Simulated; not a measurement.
# ZnS: a listed cell, distorted in several ways, part 2 of 2

A set of self-consistent runs on ZnS under random distortions, further strains and shifts, distortions that keep the symmetry, to map its energy surface near the listed cell.

DFT PBEsol, scalar-relativistic, plane waves, PAW. The steps go on from the part before.

## (6) A change within the space group

Against the listed cell: strain xx, yy, zz, yz, xz, xy = +4.9, +4.9, +1.9, +0.0, +0.0, +0.0 %; atoms moved by 0.15 Å root mean square, at most 0.15 Å.

File input.yaml:

```yaml
crystal:
  lattice:
    - [3.997470952, 0.0, 0.0]
    - [-1.998735476, 3.4619113952, 0.0]
    - [0.0, 0.0, 6.35200962]
  atoms:
    - { symbol: Zn, position: [0.3333333333, 0.6666666667, 0.0240615977] }
    - { symbol: Zn, position: [0.6666666667, 0.3333333333, 0.5240615977] }
    - { symbol: S, position: [0.3333333333, 0.6666666667, 0.3609384023] }
    - { symbol: S, position: [0.6666666667, 0.3333333333, 0.8609384023] }
basis:
  ecutwfc: 420
kpoints:
  mp_grid: { grid: [9, 9, 6] }
hamiltonian:
  xc: pbesol
scf:
  occupations: { method: gaussian, width: 0.02 }
output:
  forces: true
  stress: true
  eigenvalues: true
```

Command:

```bash
dft run input.yaml --threads 1 --pin off --max-ram 1331MiB --backend cpu --events-out ev --progress --plain --runs-dir out
```

What it wrote, cut to the lines that bear on the results:

```text
Warning: RAYON_NUM_THREADS=1 ignored (pool sized by the plan → 1); use --threads N
[...]
Pseudopotentials: kind: paw
Pseudopotential: Zn, paw, valence charge 12, recommended cutoff 420 eV (normal), Zn.paw
Pseudopotential: S, paw, valence charge 6, recommended cutoff 420 eV (normal), S.paw
Functional definition: PBEsol
[...]
Crystal: 4 atoms, lattice volume = 87.905 Å³
Basis set: ecut = 420 eV, 1725 PW (Γ), exchange–correlation on 54×54×90 points (8 copies of the dense FFT grid, shifted against one another)
Bands: 22, of which v1, the nominal top of the filled ones, is band 18 counted from 1 (17 counted from 0)
Symmetry: 12 space group operations
Space group: P63mc (ITA 186), of the structure as read, at distance tolerance 4.4e-5 Å
k-points: 48 of 486 (time reversal used)
[...]
SCF iter   1: F=—  HF=-8334.137078 eV  |F-HF|=—  |Δ(HF+E_count)|=         —  Δρ=4.91e-3  dr2=3.00e-2  ethr=1.77e-3  ⟨swp⟩=6.3  Hψ=5189  notcnv=0
[...]
SCF iter   7: F=-8334.128651 eV  HF=-8334.128651 eV  |F-HF|=9.65e-8  |Δ(HF+E_count)|=   1.94e-6  Δρ=6.53e-6  dr2=5.08e-8  ethr=2.78e-10  ⟨swp⟩=3.5  Hψ=4772  notcnv=0
[...]
SCF converged after 7 iterations
Free energy (F): -8334.128651 eV
[...]
E sigma→0 (E₀):  -8334.128651 eV
Fermi energy:    5.249177 eV
[...]
--- Forces (eV/Å), atoms counted from 1 ---
  atom   1  Zn    -0.00000000    -0.00000000    -1.97925218
  atom   2  Zn     0.00000000     0.00000000    -1.97925218
  atom   3  S     -0.00000000    -0.00000000     1.97925862
  atom   4  S     -0.00000000     0.00000000     1.97925862
[...]
--- Stress (GPa, compression-positive) ---
       -9.031974      -0.000000       0.000000
        0.000000      -9.031974       0.000000
        0.000000       0.000000       3.572673
  P = ⅓ Tr σ = -4.8304 GPa (-48.304 kbar)
--- Band table (eV; the first three rows and the last of 48) ---
[... band rows left out ...]
[...]
```

It took 15 s on 1 thread of an x86-64 CPU, shared host; peak memory 0.37 GiB.

## (7) A change within a subgroup

What differs from the listed cell: strain xx, yy, zz, yz, xz, xy = +2.5, +2.8, +4.1, +0.8, -0.5, -0.3 %; atoms moved by 0.10 Å root mean square, at most 0.11 Å.

File input.yaml:

```yaml
crystal:
  lattice:
    - [3.9047874616, -0.0107851266, -0.0178735843]
    - [-1.9617339244, 3.3978300805, 0.0357362168]
    - [-0.02923746, 0.05062008, 6.4911525]
  atoms:
    - { symbol: Zn, position: [0.3312993829, 0.6431852393, -0.0037075529] }
    - { symbol: Zn, position: [0.6687006171, 0.3118858562, 0.4962924471] }
    - { symbol: S, position: [0.3136325957, 0.6792807502, 0.3887075529] }
    - { symbol: S, position: [0.6863674043, 0.3656481544, 0.8887075529] }
basis:
  ecutwfc: 420
kpoints:
  mp_grid: { grid: [9, 9, 6] }
hamiltonian:
  xc: pbesol
scf:
  occupations: { method: gaussian, width: 0.02 }
output:
  forces: true
  stress: true
  eigenvalues: true
  populations: true
```

Command:

```bash
dft run input.yaml --threads 1 --pin off --max-ram 1331MiB --backend cpu --events-out ev --progress --plain --runs-dir out
```

What it wrote, cut to the lines that bear on the results:

```text
Warning: the atoms were moved onto the symmetric positions of the space group found under crystal.symmetry.tolerance 1.0e-5 (fractional; no operation is sought that the atoms, as they stand in a round, miss by more than twice it, and no atom is moved by as much as it), and the run uses [...]
Warning: RAYON_NUM_THREADS=1 ignored (pool sized by the plan → 1); use --threads N
[...]
[... 4 set-up lines as earlier in the session ...]
[...]
Crystal: 4 atoms, lattice volume = 85.979 Å³
Basis set: ecut = 420 eV, 1701 PW (Γ), exchange–correlation on 54×54×90 points (8 copies of the dense FFT grid, shifted against one another)
Bands: 22, of which v1, the nominal top of the filled ones, is band 18 counted from 1 (17 counted from 0)
Symmetry: 2 space group operations
Space group: Cc (ITA 9), of the structure as read, at distance tolerance 4.4e-5 Å
[...]
SCF iter   1: F=—  HF=-8334.454594 eV  |F-HF|=—  |Δ(HF+E_count)|=         —  Δρ=5.13e-3  dr2=2.92e-2  ethr=1.77e-3  ⟨swp⟩=6.2  Hψ=15243  notcnv=0
[...]
SCF iter   7: F=-8334.446170 eV  HF=-8334.446169 eV  |F-HF|=1.15e-7  |Δ(HF+E_count)|=   2.04e-6  Δρ=7.53e-6  dr2=6.17e-8  ethr=2.78e-10  ⟨swp⟩=3.7  Hψ=14753  notcnv=0
[...]
SCF converged after 7 iterations
Free energy (F): -8334.446170 eV
[...]
E sigma→0 (E₀):  -8334.446170 eV
Fermi energy:    5.539022 eV
[...]
--- Forces (eV/Å), atoms counted from 1 ---
  atom   1  Zn    -0.17824207     0.72586620     0.46080382
  atom   2  Zn    -0.53949753     0.51729527     0.46080382
  atom   3  S      0.63284984    -0.46340513    -0.46078328
  atom   4  S      0.08489568    -0.77976660    -0.46078327
[...]
--- Stress (GPa, compression-positive) ---
       -3.867950       1.032888      -0.215442
        1.032888      -5.060626       0.373156
       -0.215442       0.373156      -7.400426
  P = ⅓ Tr σ = -5.4430 GPa (-54.430 kbar)
--- Band table (eV; the first three rows and the last of 140) ---
[... band rows left out ...]
[...]
--- Löwdin populations: 4 sites ---
  site symbol       q [e]
     0     Zn     10.7486
     1     Zn     10.7486
     2      S      7.0570
     3      S      7.0570
  spilling = 0.010802 (of n_electrons = 36.000000)
```

Run time: 53 s. Hardware: 1 thread, shared host; peak memory 0.49 GiB.

Site by site:

| atom | Löwdin electrons |
| --- | --- |
| Zn1 | 10.75 |
| Zn2 | 10.75 |
| S3 | 7.06 |
| S4 | 7.06 |

The Löwdin counts miss 0.39 of the 36 electrons, which the atomic orbitals do not span, so they are no charges.

## (8) A distortion that keeps the symmetry

Against the listed cell: strain xx, yy, zz, yz, xz, xy = -1.7, -1.7, +7.3, +0.0, +0.0, +0.0 %; atoms moved by 0.10 Å root mean square, at most 0.10 Å.

File input.yaml:

```yaml
crystal:
  lattice:
    - [3.7452590526, 0.0, 0.0]
    - [-1.8726295263, 3.2434894833, 0.0]
    - [0.0, 0.0, 6.6875235]
  atoms:
    - { symbol: Zn, position: [0.3333333333, 0.6666666667, 0.0160410651] }
    - { symbol: Zn, position: [0.6666666667, 0.3333333333, 0.5160410651] }
    - { symbol: S, position: [0.3333333333, 0.6666666667, 0.3689589349] }
    - { symbol: S, position: [0.6666666667, 0.3333333333, 0.8689589349] }
basis:
  ecutwfc: 420
kpoints:
  mp_grid: { grid: [9, 9, 6] }
hamiltonian:
  xc: pbesol
scf:
  occupations: { method: gaussian, width: 0.02 }
output:
  forces: true
  stress: true
  eigenvalues: true
```

Command:

```bash
dft run input.yaml --threads 1 --pin off --max-ram 1331MiB --backend cpu --events-out ev --progress --plain --runs-dir out
```

What it wrote, cut to the lines that bear on the results:

```text
Warning: RAYON_NUM_THREADS=1 ignored (pool sized by the plan → 1); use --threads N
[...]
[... 4 set-up lines as earlier in the session ...]
[...]
Crystal: 4 atoms, lattice volume = 81.238 Å³
Basis set: ecut = 420 eV, 1583 PW (Γ), exchange–correlation on 54×54×90 points (8 copies of the dense FFT grid, shifted against one another)
Bands: 22, of which v1, the nominal top of the filled ones, is band 18 counted from 1 (17 counted from 0)
[... 1 set-up line as earlier in the session ...]
Space group: P63mc (ITA 186), of the structure as read, at distance tolerance 4.3e-5 Å
k-points: 48 of 486 (time reversal used)
[...]
SCF iter   1: F=—  HF=-8334.677748 eV  |F-HF|=—  |Δ(HF+E_count)|=         —  Δρ=5.17e-3  dr2=2.76e-2  ethr=1.77e-3  ⟨swp⟩=6.1  Hψ=5068  notcnv=0
[...]
SCF iter   7: F=-8334.669572 eV  HF=-8334.669571 eV  |F-HF|=5.19e-8  |Δ(HF+E_count)|=   1.13e-6  Δρ=6.02e-6  dr2=3.40e-8  ethr=2.78e-10  ⟨swp⟩=3.0  Hψ=4549  notcnv=0
[...]
SCF converged after 7 iterations
Free energy (F): -8334.669572 eV
[...]
E sigma→0 (E₀):  -8334.669572 eV
Fermi energy:    6.264697 eV
[...]
--- Forces (eV/Å), atoms counted from 1 ---
  atom   1  Zn     0.00000000    -0.00000000    -0.35010138
  atom   2  Zn    -0.00000000     0.00000000    -0.35010138
  atom   3  S     -0.00000000    -0.00000000     0.35010014
  atom   4  S      0.00000000     0.00000000     0.35010014
[...]
--- Stress (GPa, compression-positive) ---
       -1.905289       0.000000       0.000000
        0.000000      -1.905289       0.000000
        0.000000      -0.000000      -8.985086
  P = ⅓ Tr σ = -4.2652 GPa (-42.652 kbar)
--- Band table (eV; the first three rows and the last of 48) ---
[... band rows left out ...]
[...]
```

Wall time 14 s (1 thread of an x86-64 CPU, shared host); peak memory 0.37 GiB.

## (9) Results

This closing draws on all 2 parts.

```
step                                    case  energy (meV/atom)  pressure (GPa)  largest force (eV/Å)  gap on the mesh (eV)
   2  random moves and strain, cell strained               +0.0            10.5                  1.13                  2.55
   3         a change within the space group             +331.9             8.4                  5.44                  1.80
   5         a change within the space group              +17.1            -6.5                  0.43                  1.66
   6         a change within the space group             +108.8            -4.8                  1.98                  1.54
   7              a change within a subgroup              +29.5            -5.4                  0.91                  1.64
   8    a distortion that keeps the symmetry              -26.4            -4.3                  0.35                  1.47
```

Energies are counted from step 2, with the smearing taken to zero. 

Among the distorted cells of the listed formula and level the largest force, 5.44 eV/Å, comes in step 3, shared by 4 atoms. Among the distorted cells of the listed formula and level the gap runs from 1.47 eV to 2.55 eV.

These are semilocal Kohn-Sham gaps, which aren't the measured quantity. Such gaps usually fall short of the measured ones.
